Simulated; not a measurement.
# Tl2B: one candidate of a structure search, part 2 of 2

Aim: relax a trial structure of Tl2B and see where it ends.

DFT PBE, scalar-relativistic, plane waves, PAW. Earlier steps stand in the parts before.

## Step 4: Full relaxation

The end of the coarse run is made exact in the group found at a tolerance of 0.06 Å and reduced to its primitive cell.

File input.yaml:

```yaml
crystal:
  lattice:
    - [0.0, 4.4119225704, 4.4119225704]
    - [4.4119225704, 0.0, 4.4119225704]
    - [4.4119225704, 4.4119225704, 0.0]
  atoms:
    - { symbol: Tl, position: [0.625, 0.625, 0.625] }
    - { symbol: Tl, position: [0.125, 0.625, 0.625] }
    - { symbol: Tl, position: [0.625, 0.125, 0.625] }
    - { symbol: Tl, position: [0.625, 0.625, 0.125] }
    - { symbol: B, position: [0.0, 0.0, 0.0] }
    - { symbol: B, position: [0.25, 0.25, 0.25] }
basis:
  ecutwfc: 420
kpoints:
  mp_grid: { grid: [8, 8, 8] }
hamiltonian:
  xc: pbe
scf:
  occupations: { method: gaussian, width: 0.1 }
output:
  forces: true
  stress: true
  eigenvalues: true
relax:
  adjacent_minimum: "off"
  f_tol: 0.01
  max_steps: 80
  cell: { stress_tol: 0.05 }
```

Launch:

```bash
$ dft run input.yaml --threads 1 --pin off --max-ram 2560MiB --backend cpu --events-out ev --progress --plain --runs-dir out
```

Log, shortened:

```text
Warning: RAYON_NUM_THREADS=1 ignored (pool sized by the plan → 1); use --threads N
[...]
Pseudopotentials: kind: paw
Pseudopotential: Tl, paw, valence charge 13, recommended cutoff 420 eV (normal), Tl.paw
Pseudopotential: B, paw, valence charge 3, recommended cutoff 420 eV (normal), B.paw
Functional definition: PBE
[...]
Crystal: 6 atoms, lattice volume = 171.757 Å³
Basis set: ecut = 420 eV, 3383 PW (Γ), exchange–correlation on 90×90×90 points (8 copies of the dense FFT grid, shifted against one another)
Bands: 35, of which v1, the nominal top of the filled ones, is band 29 counted from 1 (28 counted from 0)
Symmetry: 48 space group operations
Space group: Fd-3m (ITA 227), of the structure as read, at distance tolerance 5.6e-5 Å
k-points: 29 of 512
[...]
SCF iter   1: F=—  HF=-46078.400823 eV  |F-HF|=—  |Δ(HF+E_count)|=         —  Δρ=2.29e-3  dr2=3.10e-2  ethr=1.77e-3  ⟨swp⟩=5.9  Hψ=3765  notcnv=0
[...]
--- Band table (eV; the first three rows and the last of 29) ---
[...]
--- Relaxed structure (2 steps of the walk, 2 accepted, 1 SCFs on fresh bases) ---
  F+E_penalty+E_count = -46078.40070813 eV   max|allowed force component| = 1.850e-17 eV/Å   (the final SCF, on the basis selected at the relaxed cell)
  cell:  # Å, volume = 171.0110 Å³
    - [-9.6185099019406e-35, 4.405528593352564, 4.405528593352564]
    - [4.405528593352564, -1.980925396773178e-34, 4.405528593352564]
    - [4.405528593352564, 4.405528593352564, -3.5667604230269123e-34]
  atoms:
    - { symbol: Tl, position: [0.6249999999999999, 0.6249999999999999, 0.6249999999999999] }
    - { symbol: Tl, position: [0.1250000000000001, 0.6249999999999999, 0.6249999999999999] }
    - { symbol: Tl, position: [0.6249999999999999, 0.1250000000000001, 0.6249999999999999] }
    - { symbol: Tl, position: [0.6249999999999999, 0.6249999999999999, 0.1250000000000001] }
    - { symbol: B, position: [3.406589600978487e-35, -6.104578250474241e-35, 2.929136553455362e-35] }
    - { symbol: B, position: [0.24999999999999997, 0.24999999999999997, 0.24999999999999997] }
```

Run time: 13 s. Hardware: 1 thread of Intel Xeon 6975P-C (Granite Rapids), shared host; peak memory 0.55 GiB.

Step by step:

```
step  E - E(step 1) (eV/cell)  largest force component (eV/Å)  pressure (GPa)  volume (Å³)
   1                   0.0000                          0.0000           -0.12       171.76
   2                  -0.0005                          0.0000           -0.01       171.01
   3                  -0.0003                          0.0000           -0.01       171.01
```

Step 1 is the start. Step 3 repeats the geometry before it on a plane-wave basis chosen anew for that cell, so its energy need not be comparable with the rows above.

Lengths and angles in the start's conventional setting:

|  | before | after | change |
| --- | --- | --- | --- |
| a (Å) | 8.824 | 8.811 | -0.1 % |
| b (Å) | 8.824 | 8.811 | -0.1 % |
| c (Å) | 8.824 | 8.811 | -0.1 % |
| volume (Å³/atom) | 28.63 | 28.50 | -0.4 % |
| shortest distance (Å) | 3.120 | 3.115 | -0.1 % |
| space group (0.01 Å) | Fd-3m | Fd-3m | same |

The run keeps the 48 symmetry operations of the start, so it could not have lowered the symmetry.

## Step 5: Results

The summary covers parts 1 to 2. Changes of volume or cell count from the first structure of part 1.

```
                              quantity                                                                      value
symmetry at the end (tolerance 0.05 Å)                                                space group Fd-3m (No. 227)
                     conventional cell  a = 8.811 Å, b = 8.811 Å, c = 8.811 Å, α = 90.00°, β = 90.00°, γ = 90.00°
                                volume                                                              28.50 Å³/atom
              energy over the elements                                                              +1.67 eV/atom
                       gap on the mesh                                                               none (metal)
```

The space group Fd-3m (No. 227) is kept, and the volume per atom grows by 12.1 % from the first guess. The formation energy is positive, so the separate elements lie lower. No finished test with a distortion of lower symmetry is shown, so the end may be a saddle point. Spin-orbit coupling is left out for Tl.
